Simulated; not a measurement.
**C₂H₁₁GeNSi: a spread of methods and bases**

How do the results and run time of C₂H₁₁GeNSi respond when the settings are drawn wide?

Method: the settings change from run to run; program: unnamed code, Gaussian basis.

**1. The geometry**

An earlier PBE0-D4 in a triple-zeta def2 set relaxation fixed the geometry.

SMILES `CC[N]([SiH3])[GeH3]`, 16 atoms, charge 0, spin multiplicity 1.

Atoms are counted from 1 here; the program's logs count them from 0.

Bond lengths: C1–C2 1.520 Å, C1–H6 1.092 Å, C1–H7 1.093 Å, C1–H8 1.093 Å, C2–N3 1.461 Å, C2–H9 1.098 Å, C2–H10 1.097 Å, N3–Si4 1.719 Å, N3–Ge5 1.841 Å, Si4–H11 1.486 Å, Si4–H12 1.491 Å, Si4–H13 1.494 Å, Ge5–H14 1.544 Å, Ge5–H15 1.534 Å, Ge5–H16 1.541 Å. Angles: C2–C1–H6 110.9°, C2–C1–H7 111.1°, C2–C1–H8 110.8°, H6–C1–H7 107.8°, H6–C1–H8 108.3°, H7–C1–H8 107.9°, C1–C2–N3 114.0°, C1–C2–H9 109.3°, C1–C2–H10 109.5°, N3–C2–H9 108.7°, N3–C2–H10 109.3°, H9–C2–H10 105.6°, C2–N3–Si4 118.3°, C2–N3–Ge5 117.1°, Si4–N3–Ge5 124.1°, N3–Si4–H11 108.2°, N3–Si4–H12 109.9°, N3–Si4–H13 113.7° and more.

**2. PBE/x2c-TZVPPall**

Options: charge +1, multiplicity 2, restricted open-shell orbitals, a grid of angular degree 11, a point charge of 0.50 e beside it, D3(BJ) with three-body dispersion.

The input, in.yaml:

```yaml
crystal:
  periodic: [false, false, false]
  atoms:
    - {symbol: C, position_ang: [0.876027, 0.898675, -1.517535]}
    - {symbol: C, position_ang: [-0.234796, -0.067107, -1.140012]}
    - {symbol: N, position_ang: [-0.327138, -0.335990, 0.293151]}
    - {symbol: Si, position_ang: [0.515240, -1.695593, 0.921773]}
    - {symbol: Ge, position_ang: [-1.157467, 0.935986, 1.334150]}
    - {symbol: H, position_ang: [1.848230, 0.518284, -1.195635]}
    - {symbol: H, position_ang: [0.726879, 1.874171, -1.047467]}
    - {symbol: H, position_ang: [0.908114, 1.048956, -2.599897]}
    - {symbol: H, position_ang: [-0.084400, -1.017886, -1.667251]}
    - {symbol: H, position_ang: [-1.196182, 0.321170, -1.499721]}
    - {symbol: H, position_ang: [0.155172, -1.840646, 2.355668]}
    - {symbol: H, position_ang: [0.133983, -2.922481, 0.165106]}
    - {symbol: H, position_ang: [2.001166, -1.580421, 0.822544]}
    - {symbol: H, position_ang: [-0.272224, 2.181677, 1.551293]}
    - {symbol: H, position_ang: [-1.484647, 0.295166, 2.688465]}
    - {symbol: H, position_ang: [-2.430857, 1.363441, 0.579668]}
basis:
  gaussian: {orbitals: x2c-TZVPPall, final_grid: {core_spheres: 5, valence_spheres: 4, degree: 11}, point_charges: [{charge: 0.50, position_ang: [6.958, 0.225, -0.457]}]}
total_charge: 1
magnetization: {spin_polarized: false, initial_magnetization: 1}
hamiltonian: {xc: {name: PBE}, dispersion: d3bjatm}
```

Launch:

```console
$ dft run in.yaml --threads 4 --pin off --events-out ev --progress --plain --max-ram 11315MiB
```

Output:

```text
Functional definition: PBE
  name "PBE"
  cite "Perdew, Burke & Ernzerhof, Phys. Rev. Lett. 77, 3865 (1996) doi:10.1103/PhysRevLett.77.3865"
  parent pbe
  parameter kappa = 0.804
  parameter beta = 0.06672455060314922
  exchange = pbe_x(kappa = kappa, mu = beta*pi^2/3)
  correlation = pbe_c(beta = beta)
1846 factors; their error is unknown
mean field evaluation 1: about -68695.1681 eV, gradient 1.1e2 eV
mean field evaluation 2: about -68365.4474 eV, gradient 2.9e2 eV
mean field evaluation 4: about -68719.8271 eV, gradient 4.6e1 eV
mean field evaluation 8: about -68726.0675 eV, gradient 2.3e0 eV
mean field evaluation 16: about -68725.9871 eV, gradient 6.1e-2 eV
mean field evaluation 32: about -68725.2725 eV, gradient 3.3e0 eV
mean field evaluation 64: about -68714.3783 eV, gradient 9.2e0 eV
mean field -68725.98712893 eV, -2525.6334428411 hartree, gradient 7.4e-5 eV, S^2 0.750000; 4 other end points of the search recorded, 0 dependent functions left out
reference -68725.98716115 eV, -2525.6334440252 hartree; 38, 37 occupied and 299, 300 virtual orbitals, 1846 factors
Total energy: -68726.38118838 eV, -2525.6479242587 hartree
Relativity: scalar
```

Wall time 14 s (4 threads of Arm Neoverse V1, shared host); peak memory 0.87 GiB.

**3. r2SCAN0/ANO-RCC-VTZP**

Set apart from the defaults: multiplicity 3, density fitting with cc-pVTZ-jkfit, finite nuclei, relativity set to none.

Changes to in.yaml since step 2:

```diff
@@ -20,5 +20,5 @@
 basis:
-  gaussian: {orbitals: x2c-TZVPPall, final_grid: {core_spheres: 5, valence_spheres: 4, degree: 11}, point_charges: [{charge: 0.50, position_ang: [6.958, 0.225, -0.457]}]}
-total_charge: 1
-magnetization: {spin_polarized: false, initial_magnetization: 1}
-hamiltonian: {xc: {name: PBE}, dispersion: d3bjatm}
+  gaussian: {orbitals: ANO-RCC-VTZP, fitting: {mean_field: cc-pVTZ-jkfit}, nuclear_model: gaussian}
+magnetization: {spin_polarized: true, initial_magnetization: 2}
+hamiltonian: {xc: {name: r2SCAN0}, pseudopotentials: {relativity: none}}
+output: {forces: true}
```

Launched as before.

Output, cut to the lines that bear on the results:

```text
Functional definition: r2SCAN0
  name "r2SCAN0"
  cite "Bursch, Neugebauer, Ehlert & Grimme, J. Chem. Phys. 156, 134105 (2022) doi:10.1063/5.0086040"
  cite "Furness, Kaplan, Ning, Perdew & Sun, J. Phys. Chem. Lett. 11, 8208 (2020) doi:10.1021/acs.jpclett.0c02405"
  cite "Furness, Kaplan, Ning, Perdew & Sun, J. Phys. Chem. Lett. 11, 9248 (2020) doi:10.1021/acs.jpclett.0c03077"
  parent r2scan
[...]
895 factors; integrals over basis functions are off by at most 5.0e-1 eV
[...]
mean field -67770.73067052 eV, -2490.5284154904 hartree, gradient 2.6e-5 eV, S^2 2.010921; 7 other end points of the search recorded, 0 dependent functions left out
[...]
reference -67770.73071088 eV, -2490.5284169736 hartree; 39, 37 occupied and 282, 284 virtual orbitals, 895 factors
WARN: the results are in doubt because the basis set is contracted for relativity, which is off
Total energy: -67770.73071088 eV, -2490.5284169736 hartree
[...]
Atom 6 at     0.726879     1.874171    -1.047467 Å, force     0.025560    -0.247604    -0.093476 eV/Å
Atom 7 at     0.908114     1.048956    -2.599897 Å, force    -0.192997    -0.191296     0.168802 eV/Å
Atom 8 at    -0.084400    -1.017886    -1.667251 Å, force     0.091479     0.246221     0.274497 eV/Å
Atom 9 at    -1.196182     0.321170    -1.499721 Å, force     0.161392     0.097611     0.395459 eV/Å
Atom 10 at     0.155172    -1.840646     2.355668 Å, force    -0.139230     0.318038    -0.213653 eV/Å
Atom 11 at     0.133983    -2.922481     0.165106 Å, force    -0.069024     0.261860     0.032809 eV/Å
Atom 12 at     2.001166    -1.580421     0.822544 Å, force    -0.218079     0.235911    -0.111638 eV/Å
Atom 13 at    -0.272224     2.181677     1.551293 Å, force    -0.145226    -0.425311    -0.106022 eV/Å
Atom 14 at    -1.484647     0.295166     2.688465 Å, force     0.164367     0.075028    -0.444045 eV/Å
Atom 15 at    -2.430857     1.363441     0.579668 Å, force     0.405725    -0.190455     0.151102 eV/Å
Dipole moment:     0.065728     0.169401    -0.576903 e Å
In doubt: the basis set is contracted for relativity, which is off
```

Run time: 70 s. Hardware: 4 threads of Arm Neoverse V1, shared host; peak memory 1.2 GiB.

Largest force 3.854 eV/Å, dipole 2.91 D, ⟨S²⟩ 2.011. The log holds a warning on this run.

**4. CAM-B3LYP/cc-pVDZ**

Set apart from the defaults: multiplicity 3, restricted open-shell orbitals, a point charge of 2.00 e beside it.

Changes to in.yaml since step 3:

```diff
@@ -20,5 +20,4 @@
 basis:
-  gaussian: {orbitals: ANO-RCC-VTZP, fitting: {mean_field: cc-pVTZ-jkfit}, nuclear_model: gaussian}
-magnetization: {spin_polarized: true, initial_magnetization: 2}
-hamiltonian: {xc: {name: r2SCAN0}, pseudopotentials: {relativity: none}}
-output: {forces: true}
+  gaussian: {orbitals: cc-pVDZ, point_charges: [{charge: 2.00, position_ang: [6.304, -0.151, 0.033]}]}
+magnetization: {spin_polarized: false, initial_magnetization: 2}
+hamiltonian: {xc: {name: CAM-B3LYP}}
```

Launched as before.

Output, cut to the lines that bear on the results:

```text
Functional definition: CAM-B3LYP
  name "CAM-B3LYP"
  cite "Yanai, Tew & Handy, Chem. Phys. Lett. 393, 51 (2004) doi:10.1016/j.cplett.2004.06.011"
  cite "Iikura, Tsuneda, Yanai & Hirao, J. Chem. Phys. 115, 3540 (2001) doi:10.1063/1.1383587"
  cite "Becke, Phys. Rev. A 38, 3098 (1988) doi:10.1103/PhysRevA.38.3098"
  cite "Lee, Yang & Parr, Phys. Rev. B 37, 785 (1988) doi:10.1103/PhysRevB.37.785"
  cite "Vosko, Wilk & Nusair, Can. J. Phys. 58, 1200 (1980) doi:10.1139/p80-159"
[...]
  # Exact exchange under (alpha + beta erf(omega r))/r, Becke's under what is left of 1/r.
[...]
1381 factors; integrals over basis functions are off by at most 1.2e-3 eV
497 factors; integrals over basis functions are off by at most 1.1e-5 eV
[...]
mean field -68134.24048690 eV, -2503.8871548468 hartree, gradient 5.0e-5 eV, S^2 2.000000; 4 other end points of the search recorded, 0 dependent functions left out
reference -68134.24064354 eV, -2503.8871606031 hartree; 39, 37 occupied and 103, 105 virtual orbitals, 1381 factors
Total energy: -68134.24064354 eV, -2503.8871606031 hartree
```

Run time: 8 s. Hardware: 4 threads of Arm Neoverse V1, shared host; peak memory 0.62 GiB.

**5. wPBEh/pcseg-2**

Set apart from the defaults: atoms shaken by 0.15 Å.

The input, in.yaml:

```yaml
crystal:
  periodic: [false, false, false]
  atoms:
    - {symbol: C, position_ang: [0.677109, 0.920135, -1.588677]}
    - {symbol: C, position_ang: [-0.150925, -0.039675, -1.074005]}
    - {symbol: N, position_ang: [-0.074149, -0.288837, 0.032984]}
    - {symbol: Si, position_ang: [0.258942, -1.706361, 0.873681]}
    - {symbol: Ge, position_ang: [-1.039692, 0.834274, 1.603006]}
    - {symbol: H, position_ang: [1.753097, 0.334374, -1.235798]}
    - {symbol: H, position_ang: [0.664562, 1.798058, -0.808744]}
    - {symbol: H, position_ang: [1.036463, 1.227651, -2.484620]}
    - {symbol: H, position_ang: [-0.032426, -1.351430, -1.578950]}
    - {symbol: H, position_ang: [-0.823218, 0.305260, -1.384243]}
    - {symbol: H, position_ang: [0.349222, -1.805633, 2.096119]}
    - {symbol: H, position_ang: [-0.002348, -2.653755, 0.079570]}
    - {symbol: H, position_ang: [2.028058, -1.574607, 1.001201]}
    - {symbol: H, position_ang: [-0.325062, 2.260324, 1.384446]}
    - {symbol: H, position_ang: [-1.652854, 0.475822, 2.785547]}
    - {symbol: H, position_ang: [-2.382314, 1.434699, 0.440153]}
basis:
  gaussian: {orbitals: pcseg-2}
hamiltonian: {xc: {name: wPBEh}}
```

Same command.

Output, cut to the lines that bear on the results:

```text
Functional definition: wPBEh
  name "wPBEh"
  cite "Heyd, Scuseria & Ernzerhof, J. Chem. Phys. 118, 8207 (2003) doi:10.1063/1.1564060"
  cite "Krukau, Vydrov, Izmaylov & Scuseria, J. Chem. Phys. 125, 224106 (2006) doi:10.1063/1.2404663"
  cite "Heyd & Scuseria, J. Chem. Phys. 120, 7274 (2004) doi:10.1063/1.1668634"
  cite "Ernzerhof & Perdew, J. Chem. Phys. 109, 3313 (1998) doi:10.1063/1.476928"
  cite "Perdew, Burke & Ernzerhof, Phys. Rev. Lett. 77, 3865 (1996) doi:10.1103/PhysRevLett.77.3865"
  parent pbe
[...]
1734 factors; their error is unknown
122 factors; integrals over basis functions are off by at most 5.6e-7 eV
[...]
mean field -68114.83793968 eV, -2503.1741243878 hartree, gradient 5.0e-5 eV, S^2 0.000000; 0 other end points of the search recorded, 0 dependent functions left out
reference -68114.83800508 eV, -2503.1741267911 hartree; 38, 38 occupied and 283, 283 virtual orbitals, 1734 factors
Total energy: -68114.83800508 eV, -2503.1741267911 hartree
```

It took 6.5 s on 4 threads of Arm Neoverse V1, shared host; peak memory 0.93 GiB.

**6. BLYP/STO-3G**

Set apart from the defaults: multiplicity 3, restricted open-shell orbitals, a point charge of 0.50 e beside it, D4 dispersion, high accuracy.

The input, in.yaml:

```yaml
crystal:
  periodic: [false, false, false]
  atoms:
    - {symbol: C, position_ang: [0.876027, 0.898675, -1.517535]}
    - {symbol: C, position_ang: [-0.234796, -0.067107, -1.140012]}
    - {symbol: N, position_ang: [-0.327138, -0.335990, 0.293151]}
    - {symbol: Si, position_ang: [0.515240, -1.695593, 0.921773]}
    - {symbol: Ge, position_ang: [-1.157467, 0.935986, 1.334150]}
    - {symbol: H, position_ang: [1.848230, 0.518284, -1.195635]}
    - {symbol: H, position_ang: [0.726879, 1.874171, -1.047467]}
    - {symbol: H, position_ang: [0.908114, 1.048956, -2.599897]}
    - {symbol: H, position_ang: [-0.084400, -1.017886, -1.667251]}
    - {symbol: H, position_ang: [-1.196182, 0.321170, -1.499721]}
    - {symbol: H, position_ang: [0.155172, -1.840646, 2.355668]}
    - {symbol: H, position_ang: [0.133983, -2.922481, 0.165106]}
    - {symbol: H, position_ang: [2.001166, -1.580421, 0.822544]}
    - {symbol: H, position_ang: [-0.272224, 2.181677, 1.551293]}
    - {symbol: H, position_ang: [-1.484647, 0.295166, 2.688465]}
    - {symbol: H, position_ang: [-2.430857, 1.363441, 0.579668]}
basis:
  gaussian: {orbitals: STO-3G, point_charges: [{charge: 0.50, position_ang: [6.427, 0.514, 0.702]}]}
magnetization: {spin_polarized: false, initial_magnetization: 2}
hamiltonian: {xc: {name: BLYP}, dispersion: d4}
accuracy: high
output: {forces: true}
```

Same command.

Output, cut to the lines that bear on the results:

```text
Functional definition: BLYP
  name "BLYP"
  cite "Becke, Phys. Rev. A 38, 3098 (1988) doi:10.1103/PhysRevA.38.3098"
  cite "Lee, Yang & Parr, Phys. Rev. B 37, 785 (1988) doi:10.1103/PhysRevB.37.785"
[...]
1078 factors; integrals over basis functions are off by at most 6.4e-9 eV
[...]
mean field -67338.83628052 eV, -2474.6565894064 hartree, gradient 2.5e-8 eV, S^2 2.000000; 4 other end points of the search recorded, 0 dependent functions left out
[...]
reference -67338.83633658 eV, -2474.6565914668 hartree; 39, 37 occupied and 14, 16 virtual orbitals, 1078 factors
Total energy: -67339.69561432 eV, -2474.6881693412 hartree
Atom 0 at     0.876027     0.898675    -1.517535 Å, force     0.782604     0.725509     0.020655 eV/Å
Atom 1 at    -0.234796    -0.067107    -1.140012 Å, force    -0.626459    -0.765747    -3.926570 eV/Å
[...]
Atom 6 at     0.726879     1.874171    -1.047467 Å, force    -0.106385     0.534927     0.258502 eV/Å
Atom 7 at     0.908114     1.048956    -2.599897 Å, force     0.023701     0.047179    -0.734008 eV/Å
Atom 8 at    -0.084400    -1.017886    -1.667251 Å, force     0.220257    -0.524695    -0.409064 eV/Å
Atom 9 at    -1.196182     0.321170    -1.499721 Å, force    -0.606762     0.452722    -0.002606 eV/Å
Atom 10 at     0.155172    -1.840646     2.355668 Å, force     0.312478    -0.167212    -0.668038 eV/Å
Atom 11 at     0.133983    -2.922481     0.165106 Å, force     0.265634     0.057206     0.577507 eV/Å
Atom 12 at     2.001166    -1.580421     0.822544 Å, force    -0.328499    -0.213579     0.242403 eV/Å
Atom 13 at    -0.272224     2.181677     1.551293 Å, force    -1.739272    -1.038967     0.257837 eV/Å
Atom 14 at    -1.484647     0.295166     2.688465 Å, force     0.030808     1.357801    -1.401597 eV/Å
Atom 15 at    -2.430857     1.363441     0.579668 Å, force     1.385634    -0.080584     1.490335 eV/Å
Dipole moment:    -0.035050     0.031352    -0.214021 e Å
```

It took 7.5 s on 4 threads of Arm Neoverse V1, shared host; peak memory 0.26 GiB.

Largest force 5.901 eV/Å, dipole 1.05 D.

(Continued in part 2 of 2.)
